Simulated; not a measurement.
**Bi2Se3 (Guanajuatite): structure and electronic properties**

The task, for Bi2Se3 (Guanajuatite): relax cell and atoms.

A COD entry behind a cell of this session may itself be a prediction, so a difference from it is no test against experiment.

Program: an electronic-structure code. Level of theory: DFT LDA, scalar-relativistic, plane waves, PAW. These are calculated values, not measurements.

## Step 1: The system as given

It takes space group Pnma (No. 62, orthorhombic). The conventional cell has a = 11.830 Å, b = 4.090 Å, c = 11.620 Å, α = 90.00°, β = 90.00°, γ = 90.00°. Bi (site symmetry m) is surrounded by 6 Se at 2.82 to 3.27 Å. Bi (site symmetry m) is surrounded by 5 Se at 2.83 to 2.95 Å. Around Se (site symmetry m) lie 3 Bi at 2.82 to 3.14 Å. Around Se (site symmetry m) lie 3 Bi at 2.83 to 2.85 Å. Se (site symmetry m) has 5 Bi at 2.85 to 3.27 Å as nearest neighbours.

Structure file:

```xyz
20
Lattice="11.8300 0.0000 0.0000 0.0000 4.0900 0.0000 0.0000 0.0000 11.6200" Properties=species:S:1:pos:R:3 pbc="T T T"
Bi    6.0570    1.0225    1.9986
Bi   11.6880    3.0675    7.8086
Bi    0.1420    1.0225    3.8114
Bi    5.7730    3.0675    9.6214
Bi    7.7723    3.0675    5.4149
Bi    9.9727    1.0225   11.2249
Bi    1.8573    3.0675    0.3951
Bi    4.0577    1.0225    6.2051
Se    7.4529    3.0675    0.6507
Se   10.2921    1.0225    6.4607
Se    1.5379    3.0675    5.1593
Se    4.3771    1.0225   10.9693
Se    8.4348    1.0225    3.5673
Se    9.3102    3.0675    9.3773
Se    2.5198    1.0225    2.2427
Se    3.3952    3.0675    8.0527
Se    5.1224    3.0675    4.3691
Se    0.7926    1.0225   10.1791
Se   11.0374    3.0675    1.4409
Se    6.7076    1.0225    7.2509
```

The structure comes from the Crystallography Open Database.

## Step 2: Quick check of gap, pressure and forces

Input file input.yaml:

```yaml
crystal:
  lattice:
    - [11.83, 0.0, 0.0]
    - [0.0, 4.09, 0.0]
    - [0.0, 0.0, 11.62]
  atoms:
    - { symbol: Bi, position: [0.512, 0.25, 0.172] }
    - { symbol: Bi, position: [0.988, 0.75, 0.672] }
    - { symbol: Bi, position: [0.012, 0.25, 0.328] }
    - { symbol: Bi, position: [0.488, 0.75, 0.828] }
    - { symbol: Bi, position: [0.657, 0.75, 0.466] }
    - { symbol: Bi, position: [0.843, 0.25, 0.966] }
    - { symbol: Bi, position: [0.157, 0.75, 0.034] }
    - { symbol: Bi, position: [0.343, 0.25, 0.534] }
    - { symbol: Se, position: [0.63, 0.75, 0.056] }
    - { symbol: Se, position: [0.87, 0.25, 0.556] }
    - { symbol: Se, position: [0.13, 0.75, 0.444] }
    - { symbol: Se, position: [0.37, 0.25, 0.944] }
    - { symbol: Se, position: [0.713, 0.25, 0.307] }
    - { symbol: Se, position: [0.787, 0.75, 0.807] }
    - { symbol: Se, position: [0.213, 0.25, 0.193] }
    - { symbol: Se, position: [0.287, 0.75, 0.693] }
    - { symbol: Se, position: [0.433, 0.75, 0.376] }
    - { symbol: Se, position: [0.067, 0.25, 0.876] }
    - { symbol: Se, position: [0.933, 0.75, 0.124] }
    - { symbol: Se, position: [0.567, 0.25, 0.624] }
basis:
  ecutwfc: 420
kpoints:
  mp_grid: { grid: [2, 4, 2] }
hamiltonian:
  xc: lda
scf:
  occupations: { method: gaussian, width: 0.1 }
output:
  forces: true
  stress: true
  eigenvalues: true
```

Command:

```sh
dft run input.yaml --threads 8 --pin off --max-ram 22528MiB --backend cpu --events-out ev --progress --plain --runs-dir out
```

What it wrote, shortened:

```text
[...]
SCF converged after 8 iterations
Free energy (F): -161292.373473 eV
[...]
E sigma→0 (E₀):  -161292.373473 eV
Fermi energy:    8.884353 eV
[...]
--- Forces (eV/Å), atoms counted from 1 ---
  atom   1  Bi     0.11278142     0.00000000     0.09195215
  atom   2  Bi    -0.11278142    -0.00000000     0.09195215
  atom   3  Bi     0.11278142    -0.00000000    -0.09195215
  atom   4  Bi    -0.11278142     0.00000000    -0.09195215
  atom   5  Bi    -0.36155219     0.00000000    -0.22619160
  atom   6  Bi     0.36155219     0.00000000    -0.22619160
  atom   7  Bi    -0.36155219     0.00000000     0.22619160
  atom   8  Bi     0.36155219     0.00000000     0.22619160
[...]
--- Stress (GPa, compression-positive) ---
       -3.671634       0.000000       0.000000
        0.000000      -0.919069       0.000000
        0.000000       0.000000      -1.958657
  P = ⅓ Tr σ = -2.1831 GPa (-21.831 kbar)
--- Band table (eV; the first three rows and the last of 12) ---
[...]
```

It took 17 s on 8 threads of Intel Xeon at 2.50GHz (Skylake/Cascade Lake), shared host; peak memory 4 GiB.

Read-out: pressure -2.2 GPa, largest force 0.98 eV/Å, gap on this mesh 0.97 eV. Stress or forces are large, so a loose relaxation on a coarse mesh comes first.

## Step 3: Rough relaxation on the coarse mesh

input.yaml, as its differences from that of step 2:

```diff
@@ -29,3 +29,3 @@
 kpoints:
-  mp_grid: { grid: [2, 4, 2] }
+  mp_grid: { grid: [2, 6, 2] }
 hamiltonian:
@@ -38 +38,6 @@
   eigenvalues: true
+relax:
+  adjacent_minimum: "off"
+  f_tol: 0.05
+  max_steps: 80
+  cell: { stress_tol: 0.5 }
```

Command:

```sh
dft run input.yaml --threads 8 --pin off --max-ram 22528MiB --backend cpu --events-out ev --progress --plain --runs-dir out
```

What it wrote:

```text
Warning: RAYON_NUM_THREADS=8 ignored (pool sized by the plan → 8); use --threads N
Engine: dft, x86_64-unknown-linux-gnu
Pseudopotentials: kind: paw
Pseudopotential: Bi, paw, valence charge 15, recommended cutoff 420 eV (normal), Bi.paw
Pseudopotential: Se, paw, valence charge 16, recommended cutoff 420 eV (normal), Se.paw
Functional definition: SPW92
  exchange = slater_x
  correlation = pw_c
Crystal: 20 atoms, lattice volume = 562.230 Å³
Basis set: ecut = 420 eV, 10985 PW (Γ)
Bands: 188, of which v1, the nominal top of the filled ones, is band 156 counted from 1 (155 counted from 0)
Symmetry: 8 space group operations
Space group: Pnma (ITA 62), of the structure as read, at distance tolerance 8.3e-5 Å
k-points: 16 of 24
Non-local potential: Bi, projectors of the file, l = 0: 2, l = 1: 2, l = 2: 2, l = 3: 2
Non-local potential: Se, projectors of the file, l = 0: 2, l = 1: 2, l = 2: 3, l = 3: 1
PAW form: soft (Blöchl's): semilocal exchange-correlation on the pseudo side does not see the compensation charge
PAW frozen core: Bi, regenerated for the run's functional, and the local potential with it (the file was generated under x = pbe(κ = 0.804, μ = 0.2195149727645171), c = pbe(β = 0.06672455060314922))
PAW frozen core: Se, regenerated for the run's functional, and the local potential with it (the file was generated under x = pbe(κ = 0.804, μ = 0.2195149727645171), c = pbe(β = 0.06672455060314922))
PAW one-centre angular grid: Bi, 590 points (default); XC on 64 Gauss nodes
PAW one-centre angular grid: Se, 590 points (default); XC on 64 Gauss nodes
Initial density: superposition of atomic densities (neutral atoms: chi_scale 0, normalization atom), corrected by the library's trained network
Initial wavefunctions: pseudopotential atomic-orbital guess
Functional: x = slater, c = lda
SCF iter   1: F=—  HF=-161292.370669 eV  |F-HF|=—  |Δ(HF+E_count)|=         —  Δρ=4.38e-3  dr2=8.72e-2  ethr=1.77e-3  ⟨swp⟩=5.8  Hψ=11501  notcnv=0  defer=49
preconditioner: auto → Resta (q_TF=auto, 2.473 Å⁻¹)  ε∞=4.2  [insulator: Δε(μ)=0.919 eV  Ē_g=9.327 eV  σ=0.100 eV  W_gap=1.00  n_scr=150 (ndim 8)  ℏωp=16.6 eV  f_vac=0.033  D(μ)=0.00/eV (n_scr^D=0)  ε∞_Penn≈4.2]
SCF iter   2: F=—  HF=-161292.349653 eV  |F-HF|=—  |Δ(HF+E_count)|=   2.10e-2  Δρ=2.36e-3  dr2=1.79e-2  ethr=2.79e-5  ⟨swp⟩=1.0  Hψ=3472  notcnv=0  defer=62
SCF iter   3: F=—  HF=-161292.345808 eV  |F-HF|=—  |Δ(HF+E_count)|=   3.84e-3  Δρ=5.51e-4  dr2=2.03e-3  ethr=5.73e-6  ⟨swp⟩=2.6  Hψ=4325  notcnv=0  defer=62
SCF iter   4: F=—  HF=-161292.345336 eV  |F-HF|=—  |Δ(HF+E_count)|=   4.72e-4  Δρ=1.40e-4  dr2=1.36e-4  ethr=6.51e-7  ⟨swp⟩=2.0  Hψ=4828  notcnv=0  defer=62
SCF iter   5: F=—  HF=-161292.345322 eV  |F-HF|=—  |Δ(HF+E_count)|=   1.39e-5  Δρ=4.77e-5  dr2=1.97e-5  ethr=4.36e-8  ⟨swp⟩=2.0  Hψ=5084  notcnv=0  defer=62
SCF iter   6: F=—  HF=-161292.345441 eV  |F-HF|=—  |Δ(HF+E_count)|=   1.19e-4  Δρ=1.60e-5  dr2=1.30e-6  ethr=6.30e-9  ⟨swp⟩=2.0  Hψ=5084  notcnv=0  defer=62
SCF iter   7: F=—  HF=-161292.345441 eV  |F-HF|=—  |Δ(HF+E_count)|=   3.47e-7  Δρ=4.33e-6  dr2=1.60e-7  ethr=4.17e-10  ⟨swp⟩=2.0  Hψ=5084  notcnv=0  defer=62
SCF iter   8: F=-161292.345441 eV  HF=-161292.345441 eV  |F-HF|=2.42e-9  |Δ(HF+E_count)|=   6.08e-9  Δρ=1.61e-6  dr2=2.06e-8  ethr=3.21e-11  ⟨swp⟩=10.3  Hψ=15841  notcnv=0
SCF 1 converged in 8 iterations: F = -161292.345441 eV  dr2 = 2.06e-8
relax step   1: F+E_penalty+E_count = -161292.34544100 eV  Δ(F+E_penalty+E_count) = +0.000e0 eV  max|allowed force component| = 8.540e-1 eV/Å  Δτ_max = 0.0000 Å  P = -2.131 GPa  Ω = 562.230 Å³  (8 SCF iters, dr2 threshold 1.00e-7 eV, accepted)
[... from here on, the SCF cycles and remarks between the steps are left out ...]
relax step   2: F+E_penalty+E_count = -161292.77205737 eV  Δ(F+E_penalty+E_count) = -4.266e-1 eV  max|allowed force component| = 5.350e-1 eV/Å  Δτ_max = 0.1968 Å  P = +1.741 GPa  Ω = 528.582 Å³  energy of the carried Pulay correction = +6.249e-3 eV  (7 SCF iters, dr2 threshold 2.00e-6 eV, accepted)
relax step   3: F+E_penalty+E_count = -161292.94168508 eV  Δ(F+E_penalty+E_count) = -1.696e-1 eV  max|allowed force component| = 1.872e-1 eV/Å  Δτ_max = 0.0715 Å  P = -0.170 GPa  Ω = 537.880 Å³  energy of the carried Pulay correction = +4.484e-3 eV  (6 SCF iters, dr2 threshold 2.00e-6 eV, accepted)
relax step   4: F+E_penalty+E_count = -161292.96236066 eV  Δ(F+E_penalty+E_count) = -2.068e-2 eV  max|allowed force component| = 1.171e-1 eV/Å  Δτ_max = 0.0284 Å  P = -0.076 GPa  Ω = 536.669 Å³  energy of the carried Pulay correction = +4.712e-3 eV  (5 SCF iters, dr2 threshold 2.00e-6 eV, accepted)
relax step   5: F+E_penalty+E_count = -161292.98546768 eV  Δ(F+E_penalty+E_count) = -2.311e-2 eV  max|allowed force component| = 5.149e-2 eV/Å  Δτ_max = 0.1171 Å  P = +0.164 GPa  Ω = 529.372 Å³  energy of the carried Pulay correction = +6.098e-3 eV  (7 SCF iters, dr2 threshold 8.57e-7 eV, accepted)
relax step   6: F+E_penalty+E_count = -161292.98802515 eV  Δ(F+E_penalty+E_count) = -2.557e-3 eV  max|allowed force component| = 1.855e-2 eV/Å  Δτ_max = 0.0133 Å  P = -0.049 GPa  Ω = 531.147 Å³  energy of the carried Pulay correction = +5.759e-3 eV  (6 SCF iters, dr2 threshold 1.66e-7 eV, accepted)
relax step   7: F+E_penalty+E_count = -161292.98225178 eV  Δ(F+E_penalty+E_count) = +5.773e-3 eV  max|allowed force component| = 1.841e-2 eV/Å  Δτ_max = 0.0000 Å  P = -0.049 GPa  Ω = 531.147 Å³  stress off target by 9.96e-2 GPa  SCF on the basis re-selected at this cell (its energy is not comparable with the rows above)  (4 SCF iters)
basis re-selected at this cell: Δ(F+E_penalty+E_count) = +5.773e-3 eV, ΔP = -0.000 GPa vs the last step (what re-selecting the basis moved, of the pressure what is left beyond the Pulay correction that the steps carried, after the strain that the cell walked since its last selection, with what the two solves' SCF thresholds leave and, on support functions, any second-order correction that the steps lacked; it is no measure of the basis error at this ecutwfc). This SCF's stress stands 9.96e-2 GPa from its target on what of the cell is left free (relax.cell.stress_tol is 5.00e-1 GPa) and its largest allowed force component is 1.84e-2 eV/Å (relax.f_tol is 5.00e-2 eV/Å): within both
SCF converged after 4 iterations
Free energy (F): -161292.982252 eV
Harris-Foulkes:  -161292.982252 eV  (|F-HF|=3.41e-9)
Internal energy: -161292.982252 eV  (E = F + TS)
E sigma→0 (E₀):  -161292.982252 eV
Fermi energy:    9.771629 eV
--- Per-component energies (eV) ---
  E_band       = -5177.105834
  E_kinetic    = 3855.915169
  E_local      = -40217.026706  (includes V_loc(G=0)·N_el)
  E_nonlocal   = -2544.953888
  E_hartree    = 17915.273705
  E_xc         = -2458.462222
  E_vxc        = -2352.542028  (∫ρ·V_xc dr)
  E_paw        = -104742.892748  (= ΣΔE_a)
  E_vpaw       = 250.950957  (= ΣTr[D̂ρ^β])
  E_aug_tail   = -0.011437  (compensation charges beyond the density's cutoff)
  E_ewald      = -33127.393393
  E_core_change = 26.569269  (= ΣΔE_core)
  E_smearing   = -0.000000  (= −TS)
  E_closure    = -0.000000  (closes the sum)
  Σ components = -161292.982252   (vs F -161292.982252, Δ=0.00e0)
--- Forces (eV/Å), atoms counted from 1 ---
  atom   1  Bi    -0.00425508     0.00000000     0.01525853
  atom   2  Bi     0.00425508     0.00000000     0.01525853
  atom   3  Bi    -0.00425508     0.00000000    -0.01525853
  atom   4  Bi     0.00425508     0.00000000    -0.01525853
  atom   5  Bi    -0.00949005    -0.00000000    -0.01163754
  atom   6  Bi     0.00949005     0.00000000    -0.01163754
  atom   7  Bi    -0.00949005    -0.00000000     0.01163754
  atom   8  Bi     0.00949005     0.00000000     0.01163754
  atom   9  Se     0.00543251     0.00000000    -0.00480861
  atom  10  Se    -0.00543251     0.00000000    -0.00480861
  atom  11  Se     0.00543251    -0.00000000     0.00480861
  atom  12  Se    -0.00543251     0.00000000     0.00480861
  atom  13  Se     0.00750302    -0.00000000     0.01840522
  atom  14  Se    -0.00750302     0.00000000     0.01840522
  atom  15  Se     0.00750302    -0.00000000    -0.01840522
  atom  16  Se    -0.00750302    -0.00000000    -0.01840522
  atom  17  Se     0.01519237     0.00000000    -0.00136267
  atom  18  Se    -0.01519237     0.00000000    -0.00136267
  atom  19  Se     0.01519237     0.00000000     0.00136267
  atom  20  Se    -0.01519237     0.00000000     0.00136267
  max |Σ_I F_I| component: 5.20e-18 eV/Å
--- Stress (GPa, compression-positive) ---
       -0.041797       0.000000       0.000000
        0.000000      -0.004701       0.000000
        0.000000       0.000000      -0.099569
  P = ⅓ Tr σ = -0.0487 GPa (-0.487 kbar)
--- Band table (eV; the first three rows and the last of 16) ---
  k-point 0: bands = ["-37.8313", "-37.8313", "-37.8312", "-37.8312", "-37.8241", "-37.8241", "-37.8239", "-37.8239", "-37.8002", "-37.8002", "-37.8001", "-37.8001", "-37.7850", "-37.7850", "-37.7850", "-37.7850", "-37.7833", "-37.7833", "-37.7833", "-37.7833", "-37.7768", "-37.7768", "-37.7767", "-37.7767", "-37.7709", "-37.7709", "-37.7709", "-37.7709", "-37.7693", "-37.7693", "-37.7692", "-37.7692", "-37.7685", "-37.7685", "-37.7684", "-37.7684", "-37.7682", "-37.7682", "-37.7682", "-37.7682", "-37.7656", "-37.7656", "-37.7656", "-37.7656", "-37.7631", "-37.7631", "-37.7631", "-37.7631", "-37.7129", "-37.7129", "-37.7129", "-37.7129", "-37.7084", "-37.7084", "-37.7080", "-37.7080", "-37.6935", "-37.6935", "-37.6935", "-37.6935", "-13.3272", "-13.3261", "-13.3215", "-13.3212", "-13.3160", "-13.3146", "-13.3130", "-13.3130", "-13.3107", "-13.3102", "-13.3101", "-13.3099", "-13.2947", "-13.2945", "-13.2931", "-13.2925", "-13.2893", "-13.2891", "-13.2882", "-13.2882", "-13.2876", "-13.2872", "-13.2865", "-13.2841", "-13.2840", "-13.2839", "-13.2834", "-13.2816", "-13.2767", "-13.2767", "-13.2759", "-13.2731", "-13.2645", "-13.2638", "-13.2618", "-13.2615", "-13.2604", "-13.2602", "-13.2581", "-13.2580", "-5.0886", "-4.5532", "-4.2540", "-4.1689", "-4.1375", "-3.7307", "-3.3679", "-3.2199", "-3.0927", "-2.6624", "-2.6544", "-2.6094", "-0.8715", "-0.8388", "-0.6260", "-0.4299", "-0.3902", "-0.0845", "0.5142", "1.2742", "4.3962", "5.0839", "5.3181", "5.3474", "6.0254", "6.0408", "6.0515", "6.0971", "6.4033", "6.6659", "6.8356", "6.8912", "6.9506", "6.9935", "7.1039", "7.1593", "7.2208", "7.5668", "7.6062", "7.6302", "7.7826", "7.9843", "8.0344", "8.2238", "8.2345", "8.3785", "8.4190", "8.6110", "8.6343", "8.6633", "8.6785", "8.7121", "8.9251", "9.0139", "9.2188", "9.2657", "10.1823", "10.7439", "10.7466", "11.0669", "11.2595", "11.2641", "11.4594", "11.5575", "11.6859", "11.7694", "12.0760", "12.0881", "12.2112", "12.3535", "12.4119", "12.4837", "12.5491", "12.7115", "12.9026", "12.9281", "13.6097", "13.9379", "13.9554", "14.0718", "14.4127", "14.4518", "15.3493", "15.5442", "15.5585", "15.9256", "15.9689", "16.7797"]
[... 3 lines left out ...]
--- Relaxed structure (6 steps of the walk, 6 accepted, 1 SCFs on fresh bases) ---
  F+E_penalty+E_count = -161292.98225178 eV   max|allowed force component| = 1.841e-2 eV/Å   (the final SCF, on the basis selected at the relaxed cell)
  cell:  # Å, volume = 531.1475 Å³
    - [11.52203147793407, 0.0, 0.0]
    - [0.0, 4.07503835971093, 0.0]
    - [0.0, 0.0, 11.3123893245893]
  atoms:
    - { symbol: Bi, position: [0.5031673677824788, 0.25, 0.17187244251220377] }
    - { symbol: Bi, position: [0.9968326322175213, 0.75, 0.6718724425122038] }
    - { symbol: Bi, position: [0.0031673677824787267, 0.25, 0.3281275574877963] }
    - { symbol: Bi, position: [0.4968326322175213, 0.75, 0.8281275574877963] }
    - { symbol: Bi, position: [0.6626907175316659, 0.75, 0.4630272467725164] }
    - { symbol: Bi, position: [0.8373092824683342, 0.25, 0.9630272467725163] }
    - { symbol: Bi, position: [0.1626907175316658, 0.75, 0.036972753227483626] }
    - { symbol: Bi, position: [0.33730928246833425, 0.25, 0.5369727532274836] }
    - { symbol: Se, position: [0.6269320425515369, 0.75, 0.05576359209031702] }
    - { symbol: Se, position: [0.8730679574484634, 0.25, 0.5557635920903171] }
    - { symbol: Se, position: [0.12693204255153673, 0.75, 0.44423640790968305] }
    - { symbol: Se, position: [0.3730679574484632, 0.25, 0.9442364079096832] }
    - { symbol: Se, position: [0.7202719540673789, 0.25, 0.2992159241094715] }
    - { symbol: Se, position: [0.7797280459326211, 0.75, 0.7992159241094715] }
    - { symbol: Se, position: [0.22027195406737907, 0.25, 0.20078407589052855] }
    - { symbol: Se, position: [0.2797280459326209, 0.75, 0.7007840758905287] }
    - { symbol: Se, position: [0.44441329467671703, 0.75, 0.3669013725864526] }
    - { symbol: Se, position: [0.05558670532328297, 0.25, 0.8669013725864525] }
    - { symbol: Se, position: [0.9444132946767174, 0.75, 0.1330986274135475] }
    - { symbol: Se, position: [0.555586705323283, 0.25, 0.6330986274135475] }
```

Wall time 3.1 min (8 threads of Intel Xeon at 2.50GHz (Skylake/Cascade Lake), shared host); peak memory 4.3 GiB.

Step by step:

```
step  E - E(step 1) (eV/cell)  largest force component (eV/Å)  pressure (GPa)  volume (Å³)
   1                   0.0000                          0.8540           -2.13       562.23
   2                  -0.4266                          0.5350            1.74       528.58
   3                  -0.5962                          0.1872           -0.17       537.88
   4                  -0.6169                          0.1171           -0.08       536.67
   5                  -0.6400                          0.0515            0.16       529.37
   6                  -0.6426                          0.0185           -0.05       531.15
   7                  -0.6368                          0.0184           -0.05       531.15
```

Step 1 is the start. Step 7 repeats the geometry before it on a plane-wave basis chosen anew for that cell, so its energy need not be comparable with the rows above.

|  | before | after | change |
| --- | --- | --- | --- |
| a (Å) | 11.830 | 11.522 | -2.6 % |
| b (Å) | 4.090 | 4.075 | -0.4 % |
| c (Å) | 11.620 | 11.312 | -2.6 % |
| volume (Å³/atom) | 28.11 | 26.56 | -5.5 % |
| shortest distance (Å) | 2.819 | 2.740 | -2.8 % |
| space group (0.01 Å) | Pnma | Pnma | same |

The run keeps the 8 symmetry operations of the start, so it could not have lowered the symmetry.

(Continued in part 2 of 2.)
